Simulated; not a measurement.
# SiGeHO+ (triplet): correlated methods under varied settings, part 2 of 2

Gaussian basis; the settings change from run to run. The steps go on from the part before.

## Step 10: MRCISD+Q(4,6)/STO-3G

in.yaml reads:

```yaml
crystal:
  periodic: [false, false, false]
  atoms:
    - {symbol: O, position_ang: [0.000000, -1.068031, -0.912929]}
    - {symbol: Ge, position_ang: [0.000000, 0.103335, 0.783661]}
    - {symbol: Si, position_ang: [0.000000, 0.382114, -1.568288]}
    - {symbol: H, position_ang: [0.000000, -1.141224, 1.713723]}
basis:
  gaussian: {orbitals: STO-3G}
total_charge: 1
magnetization: {spin_polarized: false, initial_magnetization: 2}
correlation: {method: fic_mrcisd_q, electrons: outside_noble_gas, active_space: {window: {electrons: 4, orbitals: 6}, states: [{multiplicity: 3, weights: [1, 1, 0.5]}, {multiplicity: 5, weights: [1]}], root: 0}}
accuracy: high
```

Run with:

```sh
$ dft run in.yaml --threads 1 --pin off --events-out ev --progress --plain --max-ram 2393MiB
```

Standard output:

```text
Functional definition: HF
  name "HF"
  cite "Fock, Z. Phys. 61, 126 (1930) doi:10.1007/BF01340294"
  parent pbe
  exchange = exact_x
  correlation = 0
536 factors; integrals over basis functions are off by at most 2.4e-8 eV
mean field evaluation 1: about -65610.0405 eV, gradient 4.1e1 eV
mean field evaluation 2: about -65610.1128 eV, gradient 4.1e1 eV
mean field evaluation 4: about -65619.6474 eV, gradient 5.4e0 eV
mean field evaluation 8: about -65620.3021 eV, gradient 2.3e-1 eV
mean field evaluation 16: about -65614.2100 eV, gradient 3.1e1 eV
mean field evaluation 32: about -65619.0928 eV, gradient 6.8e-2 eV
mean field evaluation 64: about -65617.2932 eV, gradient 4.9e-1 eV
mean field evaluation 96: about -65617.2388 eV, gradient 2.3e-4 eV
mean field evaluation 128: about -65617.1580 eV, gradient 1.3e-1 eV
mean field -65620.29748581 eV, -2411.5014535685 hartree, gradient 8.1e-8 eV, S^2 2.000000; 9 other end points of the search recorded, 0 dependent functions left out
reference -65620.29748581 eV, -2411.5014535685 hartree; 28, 26 occupied and 5, 7 virtual orbitals, 536 factors
state -65620.43765257 eV, -2411.5066046018 hartree
state -65619.85557121 eV, -2411.4852135065 hartree
state -65618.50915316 eV, -2411.4357335557 hartree
contracted CI cycle   1: correlation 0.00000000 eV, 0.0000000000 hartree, residual 1.14e1 eV
contracted CI cycle   2: correlation -3.22322157 eV, -0.1184512080 hartree, residual 3.27e0 eV
contracted CI cycle   3: correlation -3.54451881 eV, -0.1302586637 hartree, residual 1.11e0 eV
contracted CI cycle   4: correlation -3.58327099 eV, -0.1316827801 hartree, residual 3.89e-1 eV
contracted CI cycle   5: correlation -3.58869340 eV, -0.1318820499 hartree, residual 1.68e-1 eV
contracted CI cycle   6: correlation -3.58989684 eV, -0.1319262757 hartree, residual 9.03e-2 eV
contracted CI cycle   7: correlation -3.59023607 eV, -0.1319387420 hartree, residual 4.79e-2 eV
contracted CI cycle   8: correlation -3.59032678 eV, -0.1319420757 hartree, residual 2.38e-2 eV
contracted CI cycle   9: correlation -3.59034842 eV, -0.1319428706 hartree, residual 1.20e-2 eV
contracted CI cycle  10: correlation -3.59035314 eV, -0.1319430442 hartree, residual 4.99e-3 eV
contracted CI cycle  11: correlation -3.59035397 eV, -0.1319430747 hartree, residual 1.97e-3 eV
contracted CI cycle  12: correlation -3.59035409 eV, -0.1319430792 hartree, residual 7.86e-4 eV
contracted CI cycle  13: correlation -3.59035411 eV, -0.1319430799 hartree, residual 3.14e-4 eV
contracted CI cycle  14: correlation -3.59035411 eV, -0.1319430800 hartree, residual 1.23e-4 eV
contracted CI cycle  15: correlation -3.59035411 eV, -0.1319430801 hartree, residual 4.81e-5 eV
contracted CI cycle  16: correlation -3.59035411 eV, -0.1319430801 hartree, residual 1.75e-5 eV
contracted CI cycle  17: correlation -3.59035411 eV, -0.1319430801 hartree, residual 6.18e-6 eV
contracted CI cycle  18: correlation -3.59035411 eV, -0.1319430801 hartree, residual 2.21e-6 eV
state -65620.43765257 eV, -2411.5066046018 hartree; corrected -65624.51042889 eV, -2411.6562763708 hartree
contracted CI cycle   1: correlation 0.00000000 eV, 0.0000000000 hartree, residual 9.13e0 eV
contracted CI cycle   2: correlation -2.11314822 eV, -0.0776567647 hartree, residual 2.67e0 eV
contracted CI cycle   3: correlation -2.32988297 eV, -0.0856216198 hartree, residual 7.80e-1 eV
contracted CI cycle   4: correlation -2.35092411 eV, -0.0863948677 hartree, residual 3.02e-1 eV
contracted CI cycle   5: correlation -2.35385860 eV, -0.0865027079 hartree, residual 1.24e-1 eV
contracted CI cycle   6: correlation -2.35444423 eV, -0.0865242295 hartree, residual 6.01e-2 eV
contracted CI cycle   7: correlation -2.35459099 eV, -0.0865296230 hartree, residual 2.97e-2 eV
contracted CI cycle   8: correlation -2.35462575 eV, -0.0865309004 hartree, residual 1.45e-2 eV
contracted CI cycle   9: correlation -2.35463422 eV, -0.0865312115 hartree, residual 7.55e-3 eV
contracted CI cycle  10: correlation -2.35463651 eV, -0.0865312957 hartree, residual 3.77e-3 eV
contracted CI cycle  11: correlation -2.35463702 eV, -0.0865313143 hartree, residual 1.81e-3 eV
contracted CI cycle  12: correlation -2.35463712 eV, -0.0865313180 hartree, residual 7.85e-4 eV
contracted CI cycle  13: correlation -2.35463713 eV, -0.0865313186 hartree, residual 2.97e-4 eV
contracted CI cycle  14: correlation -2.35463714 eV, -0.0865313187 hartree, residual 1.10e-4 eV
contracted CI cycle  15: correlation -2.35463714 eV, -0.0865313187 hartree, residual 4.75e-5 eV
contracted CI cycle  16: correlation -2.35463714 eV, -0.0865313188 hartree, residual 2.29e-5 eV
contracted CI cycle  17: correlation -2.35463714 eV, -0.0865313188 hartree, residual 1.08e-5 eV
contracted CI cycle  18: correlation -2.35463714 eV, -0.0865313188 hartree, residual 5.02e-6 eV
state -65619.85557121 eV, -2411.4852135065 hartree; corrected -65622.41562544 eV, -2411.5792937639 hartree
contracted CI cycle   1: correlation 0.00000000 eV, 0.0000000000 hartree, residual 1.02e1 eV
contracted CI cycle   2: correlation -2.85690379 eV, -0.1049892780 hartree, residual 2.96e0 eV
contracted CI cycle   3: correlation -3.14424591 eV, -0.1155489060 hartree, residual 9.49e-1 eV
contracted CI cycle   4: correlation -3.18031064 eV, -0.1168742603 hartree, residual 3.92e-1 eV
contracted CI cycle   5: correlation -3.18609595 eV, -0.1170868666 hartree, residual 1.74e-1 eV
contracted CI cycle   6: correlation -3.18730466 eV, -0.1171312858 hartree, residual 8.27e-2 eV
contracted CI cycle   7: correlation -3.18757210 eV, -0.1171411140 hartree, residual 3.92e-2 eV
contracted CI cycle   8: correlation -3.18763541 eV, -0.1171434407 hartree, residual 1.94e-2 eV
contracted CI cycle   9: correlation -3.18765211 eV, -0.1171440544 hartree, residual 1.12e-2 eV
contracted CI cycle  10: correlation -3.18765835 eV, -0.1171442839 hartree, residual 6.92e-3 eV
contracted CI cycle  11: correlation -3.18766049 eV, -0.1171443623 hartree, residual 3.94e-3 eV
contracted CI cycle  12: correlation -3.18766107 eV, -0.1171443835 hartree, residual 1.77e-3 eV
contracted CI cycle  13: correlation -3.18766117 eV, -0.1171443873 hartree, residual 6.80e-4 eV
contracted CI cycle  14: correlation -3.18766118 eV, -0.1171443878 hartree, residual 2.52e-4 eV
contracted CI cycle  15: correlation -3.18766119 eV, -0.1171443879 hartree, residual 9.23e-5 eV
contracted CI cycle  16: correlation -3.18766119 eV, -0.1171443879 hartree, residual 3.48e-5 eV
contracted CI cycle  17: correlation -3.18766119 eV, -0.1171443879 hartree, residual 1.34e-5 eV
contracted CI cycle  18: correlation -3.18766119 eV, -0.1171443879 hartree, residual 5.50e-6 eV
contracted CI cycle  19: correlation -3.18766119 eV, -0.1171443879 hartree, residual 2.55e-6 eV
state -65618.50915316 eV, -2411.4357335557 hartree; corrected -65622.16118016 eV, -2411.5699430725 hartree
state -65616.84714321 eV, -2411.3746558164 hartree
contracted CI cycle   1: correlation 0.00000000 eV, 0.0000000000 hartree, residual 9.49e0 eV
contracted CI cycle   2: correlation -2.13487849 eV, -0.0784553376 hartree, residual 2.93e0 eV
contracted CI cycle   3: correlation -2.43590107 eV, -0.0895177133 hartree, residual 8.71e-1 eV
contracted CI cycle   4: correlation -2.46748156 eV, -0.0906782750 hartree, residual 3.87e-1 eV
contracted CI cycle   5: correlation -2.47438905 eV, -0.0909321203 hartree, residual 2.06e-1 eV
contracted CI cycle   6: correlation -2.47636610 eV, -0.0910047756 hartree, residual 1.11e-1 eV
contracted CI cycle   7: correlation -2.47685262 eV, -0.0910226548 hartree, residual 5.26e-2 eV
contracted CI cycle   8: correlation -2.47698017 eV, -0.0910273423 hartree, residual 3.12e-2 eV
contracted CI cycle   9: correlation -2.47702980 eV, -0.0910291662 hartree, residual 2.23e-2 eV
contracted CI cycle  10: correlation -2.47705676 eV, -0.0910301569 hartree, residual 1.42e-2 eV
contracted CI cycle  11: correlation -2.47706610 eV, -0.0910305002 hartree, residual 8.00e-3 eV
contracted CI cycle  12: correlation -2.47706868 eV, -0.0910305949 hartree, residual 3.79e-3 eV
contracted CI cycle  13: correlation -2.47706920 eV, -0.0910306139 hartree, residual 1.79e-3 eV
contracted CI cycle  14: correlation -2.47706931 eV, -0.0910306180 hartree, residual 9.64e-4 eV
contracted CI cycle  15: correlation -2.47706934 eV, -0.0910306192 hartree, residual 4.52e-4 eV
contracted CI cycle  16: correlation -2.47706935 eV, -0.0910306194 hartree, residual 1.93e-4 eV
contracted CI cycle  17: correlation -2.47706935 eV, -0.0910306195 hartree, residual 7.71e-5 eV
contracted CI cycle  18: correlation -2.47706935 eV, -0.0910306195 hartree, residual 3.28e-5 eV
contracted CI cycle  19: correlation -2.47706935 eV, -0.0910306195 hartree, residual 1.39e-5 eV
contracted CI cycle  20: correlation -2.47706935 eV, -0.0910306195 hartree, residual 5.13e-6 eV
contracted CI cycle  21: correlation -2.47706935 eV, -0.0910306195 hartree, residual 1.92e-6 eV
contracted CI cycle  22: correlation -2.47706935 eV, -0.0910306195 hartree, residual 7.31e-7 eV
state -65616.84714321 eV, -2411.3746558164 hartree; corrected -65619.60276158 eV, -2411.4759229238 hartree
state -65620.73622168 eV, -2411.5175768142 hartree
state -65619.28294250 eV, -2411.4641697895 hartree
state -65618.56853502 eV, -2411.4379157986 hartree
contracted CI cycle   1: correlation 0.00000000 eV, 0.0000000000 hartree, residual 1.07e1 eV
contracted CI cycle   2: correlation -2.79812199 eV, -0.1028290867 hartree, residual 3.83e0 eV
contracted CI cycle   3: correlation -3.23538090 eV, -0.1188980550 hartree, residual 1.46e0 eV
contracted CI cycle   4: correlation -3.30960357 eV, -0.1216256877 hartree, residual 7.11e-1 eV
contracted CI cycle   5: correlation -3.32900370 eV, -0.1223386297 hartree, residual 3.57e-1 eV
contracted CI cycle   6: correlation -3.33330783 eV, -0.1224968032 hartree, residual 1.53e-1 eV
contracted CI cycle   7: correlation -3.33400529 eV, -0.1225224347 hartree, residual 6.19e-2 eV
contracted CI cycle   8: correlation -3.33413079 eV, -0.1225270464 hartree, residual 2.64e-2 eV
contracted CI cycle   9: correlation -3.33415257 eV, -0.1225278471 hartree, residual 1.09e-2 eV
contracted CI cycle  10: correlation -3.33415622 eV, -0.1225279812 hartree, residual 4.69e-3 eV
contracted CI cycle  11: correlation -3.33415687 eV, -0.1225280049 hartree, residual 1.88e-3 eV
contracted CI cycle  12: correlation -3.33415697 eV, -0.1225280086 hartree, residual 7.08e-4 eV
contracted CI cycle  13: correlation -3.33415698 eV, -0.1225280091 hartree, residual 2.72e-4 eV
contracted CI cycle  14: correlation -3.33415698 eV, -0.1225280092 hartree, residual 1.04e-4 eV
contracted CI cycle  15: correlation -3.33415698 eV, -0.1225280092 hartree, residual 3.85e-5 eV
contracted CI cycle  16: correlation -3.33415698 eV, -0.1225280092 hartree, residual 1.57e-5 eV
contracted CI cycle  17: correlation -3.33415698 eV, -0.1225280092 hartree, residual 6.76e-6 eV
contracted CI cycle  18: correlation -3.33415698 eV, -0.1225280092 hartree, residual 2.81e-6 eV
contracted CI cycle  19: correlation -3.33415698 eV, -0.1225280092 hartree, residual 1.14e-6 eV
state -65620.73622168 eV, -2411.5175768142 hartree; corrected -65624.59218109 eV, -2411.6592807088 hartree
contracted CI cycle   1: correlation 0.00000000 eV, 0.0000000000 hartree, residual 1.01e1 eV
contracted CI cycle   2: correlation -2.53083376 eV, -0.0930064253 hartree, residual 3.32e0 eV
contracted CI cycle   3: correlation -2.88281314 eV, -0.1059414288 hartree, residual 1.31e0 eV
contracted CI cycle   4: correlation -2.95435249 eV, -0.1085704514 hartree, residual 6.50e-1 eV
contracted CI cycle   5: correlation -2.96997551 eV, -0.1091445868 hartree, residual 3.08e-1 eV
contracted CI cycle   6: correlation -2.97318163 eV, -0.1092624097 hartree, residual 1.32e-1 eV
contracted CI cycle   7: correlation -2.97375445 eV, -0.1092834605 hartree, residual 5.67e-2 eV
contracted CI cycle   8: correlation -2.97385763 eV, -0.1092872521 hartree, residual 2.23e-2 eV
contracted CI cycle   9: correlation -2.97387416 eV, -0.1092878597 hartree, residual 9.21e-3 eV
contracted CI cycle  10: correlation -2.97387721 eV, -0.1092879717 hartree, residual 4.25e-3 eV
contracted CI cycle  11: correlation -2.97387786 eV, -0.1092879954 hartree, residual 2.06e-3 eV
contracted CI cycle  12: correlation -2.97387801 eV, -0.1092880011 hartree, residual 9.75e-4 eV
contracted CI cycle  13: correlation -2.97387804 eV, -0.1092880023 hartree, residual 4.18e-4 eV
contracted CI cycle  14: correlation -2.97387805 eV, -0.1092880025 hartree, residual 1.84e-4 eV
contracted CI cycle  15: correlation -2.97387805 eV, -0.1092880026 hartree, residual 8.94e-5 eV
contracted CI cycle  16: correlation -2.97387805 eV, -0.1092880026 hartree, residual 4.40e-5 eV
contracted CI cycle  17: correlation -2.97387805 eV, -0.1092880026 hartree, residual 2.02e-5 eV
contracted CI cycle  18: correlation -2.97387805 eV, -0.1092880026 hartree, residual 8.70e-6 eV
contracted CI cycle  19: correlation -2.97387805 eV, -0.1092880026 hartree, residual 3.33e-6 eV
state -65619.28294250 eV, -2411.4641697895 hartree; corrected -65622.68623216 eV, -2411.5892383777 hartree
contracted CI cycle   1: correlation 0.00000000 eV, 0.0000000000 hartree, residual 1.01e1 eV
contracted CI cycle   2: correlation -2.63073784 eV, -0.0966778325 hartree, residual 3.34e0 eV
contracted CI cycle   3: correlation -2.98542857 eV, -0.1097124763 hartree, residual 1.38e0 eV
contracted CI cycle   4: correlation -3.06790848 eV, -0.1127435572 hartree, residual 7.29e-1 eV
contracted CI cycle   5: correlation -3.09261719 eV, -0.1136515855 hartree, residual 4.27e-1 eV
contracted CI cycle   6: correlation -3.10021487 eV, -0.1139307951 hartree, residual 2.48e-1 eV
contracted CI cycle   7: correlation -3.10311052 eV, -0.1140372081 hartree, residual 1.53e-1 eV
contracted CI cycle   8: correlation -3.10426613 eV, -0.1140796760 hartree, residual 1.02e-1 eV
contracted CI cycle   9: correlation -3.10487886 eV, -0.1141021936 hartree, residual 7.66e-2 eV
contracted CI cycle  10: correlation -3.10513712 eV, -0.1141116845 hartree, residual 4.27e-2 eV
contracted CI cycle  11: correlation -3.10520318 eV, -0.1141141120 hartree, residual 1.91e-2 eV
contracted CI cycle  12: correlation -3.10521624 eV, -0.1141145919 hartree, residual 8.86e-3 eV
contracted CI cycle  13: correlation -3.10521903 eV, -0.1141146947 hartree, residual 4.03e-3 eV
contracted CI cycle  14: correlation -3.10521953 eV, -0.1141147130 hartree, residual 1.77e-3 eV
contracted CI cycle  15: correlation -3.10521963 eV, -0.1141147166 hartree, residual 7.63e-4 eV
contracted CI cycle  16: correlation -3.10521965 eV, -0.1141147173 hartree, residual 3.42e-4 eV
contracted CI cycle  17: correlation -3.10521965 eV, -0.1141147175 hartree, residual 1.63e-4 eV
contracted CI cycle  18: correlation -3.10521966 eV, -0.1141147175 hartree, residual 7.51e-5 eV
contracted CI cycle  19: correlation -3.10521966 eV, -0.1141147176 hartree, residual 3.39e-5 eV
contracted CI cycle  20: correlation -3.10521966 eV, -0.1141147176 hartree, residual 1.52e-5 eV
contracted CI cycle  21: correlation -3.10521966 eV, -0.1141147176 hartree, residual 6.81e-6 eV
contracted CI cycle  22: correlation -3.10521966 eV, -0.1141147176 hartree, residual 3.30e-6 eV
contracted CI cycle  23: correlation -3.10521966 eV, -0.1141147176 hartree, residual 1.76e-6 eV
contracted CI cycle  24: correlation -3.10521966 eV, -0.1141147176 hartree, residual 1.15e-6 eV
contracted CI cycle  25: correlation -3.10521966 eV, -0.1141147176 hartree, residual 9.02e-7 eV
contracted CI cycle  26: correlation -3.10521966 eV, -0.1141147176 hartree, residual 5.99e-7 eV
contracted CI cycle  27: correlation -3.10521966 eV, -0.1141147176 hartree, residual 2.98e-7 eV
contracted CI cycle  28: correlation -3.10521966 eV, -0.1141147176 hartree, residual 1.29e-7 eV
state -65618.56853502 eV, -2411.4379157986 hartree; corrected -65622.23002438 eV, -2411.5724730510 hartree
state -65616.83002116 eV, -2411.3740265928 hartree
contracted CI cycle   1: correlation 0.00000000 eV, 0.0000000000 hartree, residual 1.00e1 eV
contracted CI cycle   2: correlation -2.37203709 eV, -0.0871707554 hartree, residual 3.49e0 eV
contracted CI cycle   3: correlation -2.76245868 eV, -0.1015184840 hartree, residual 1.27e0 eV
contracted CI cycle   4: correlation -2.82861094 eV, -0.1039495349 hartree, residual 6.89e-1 eV
contracted CI cycle   5: correlation -2.84893556 eV, -0.1046964507 hartree, residual 3.96e-1 eV
contracted CI cycle   6: correlation -2.85486148 eV, -0.1049142244 hartree, residual 1.95e-1 eV
contracted CI cycle   7: correlation -2.85611961 eV, -0.1049604596 hartree, residual 8.01e-2 eV
contracted CI cycle   8: correlation -2.85634430 eV, -0.1049687168 hartree, residual 3.51e-2 eV
contracted CI cycle   9: correlation -2.85638777 eV, -0.1049703143 hartree, residual 1.75e-2 eV
contracted CI cycle  10: correlation -2.85639972 eV, -0.1049707535 hartree, residual 9.10e-3 eV
contracted CI cycle  11: correlation -2.85640302 eV, -0.1049708749 hartree, residual 4.90e-3 eV
contracted CI cycle  12: correlation -2.85640412 eV, -0.1049709153 hartree, residual 3.10e-3 eV
contracted CI cycle  13: correlation -2.85640455 eV, -0.1049709310 hartree, residual 1.77e-3 eV
contracted CI cycle  14: correlation -2.85640466 eV, -0.1049709352 hartree, residual 8.72e-4 eV
contracted CI cycle  15: correlation -2.85640469 eV, -0.1049709361 hartree, residual 4.21e-4 eV
contracted CI cycle  16: correlation -2.85640469 eV, -0.1049709363 hartree, residual 1.99e-4 eV
contracted CI cycle  17: correlation -2.85640469 eV, -0.1049709363 hartree, residual 9.08e-5 eV
contracted CI cycle  18: correlation -2.85640469 eV, -0.1049709364 hartree, residual 4.49e-5 eV
contracted CI cycle  19: correlation -2.85640469 eV, -0.1049709364 hartree, residual 2.05e-5 eV
contracted CI cycle  20: correlation -2.85640469 eV, -0.1049709364 hartree, residual 8.82e-6 eV
contracted CI cycle  21: correlation -2.85640469 eV, -0.1049709364 hartree, residual 4.02e-6 eV
contracted CI cycle  22: correlation -2.85640469 eV, -0.1049709364 hartree, residual 2.03e-6 eV
state -65616.83002116 eV, -2411.3740265928 hartree; corrected -65620.08981298 eV, -2411.4938217327 hartree
state -65620.73622168 eV, -2411.5175768142 hartree; corrected -65624.59218109 eV, -2411.6592807088 hartree
state -65619.28294250 eV, -2411.4641697895 hartree; corrected -65622.68623216 eV, -2411.5892383777 hartree
state -65618.56853502 eV, -2411.4379157986 hartree; corrected -65622.23002438 eV, -2411.5724730510 hartree
state -65616.83002116 eV, -2411.3740265928 hartree; corrected -65620.08981298 eV, -2411.4938217327 hartree
WARN: the results are in doubt because another end's mean lies 0.075 eV lower, and its corrected mean 0.250 eV higher
Total energy: -65624.59218109 eV, -2411.6592807088 hartree
In doubt: another end's mean lies 0.075 eV lower, and its corrected mean 0.250 eV higher
```

Wall time 22 s (1 thread of AMD EPYC, shared host).

From the report: 112 determinants; active occupations (of the averaged states) 1.42, 1.21, 0.72, 0.43, 0.21, 0.01. Mind the lines of doubt at the end of the log.

## Step 11: All runs side by side

Where basis and cores are those of an earlier UCCSDT(Q)/cc-pVDZ run (-66388.1142 eV), and the state is the same kind, the miss against it is given. † marks a result that the program doubts.

```csv
level,correlated,functions,energy (eV),from UCCSDT(Q) (meV),time
MP2 on UHF/cc-pVDZ,outside noble gas,64,-66386.8872,1227.0,32 s
CCSD on ROHF/cc-pVDZ,outside noble gas,64,-66387.6102,504.0,1.9 min
"NEVPT2(4,3)/6-31G †",outside noble gas,53,-66373.1192,,4.3 s
"MRCISD+Q(6,5)/STO-3G (beside a point charge)",outside noble gas,33,-65626.7547,,8.5 s
MP2 on ROHF/STO-3G,valence,33,-65624.1636,,14 s
HF/cc-pVDZ,,64,-66378.2937,9820.4,31 s
BCCD(T) on UHF/cc-pVDZ,outside noble gas,64,-66388.0308,83.4,1.7 min
"BCCD/cc-pVDZ (beside a point charge, on B3LYP orbitals)",outside noble gas,64,-66384.5608,,53 s
"MRCISD+Q(4,6)/STO-3G (lowest root of an average) †",outside noble gas,33,-65624.5922,,22 s
```

## Step 12: Outcome

What follows sums up all 2 parts.

```
quantity                          value
    runs                              9
quickest     NEVPT2(4,3)/6-31G †, 4.3 s
 slowest  CCSD on ROHF/cc-pVDZ, 1.9 min
```

What this shows: Total energies in different bases, with other cores or another treatment of relativity can't be set against each other. CCSD on ROHF/cc-pVDZ took 26 times as long as NEVPT2(4,3)/6-31G †; the jobs differ in more than the method. Among the correlated runs with a miss given, it spans +83 to +1227 meV. Hartree-Fock, CASSCF and CASCI lack dynamic correlation by design.
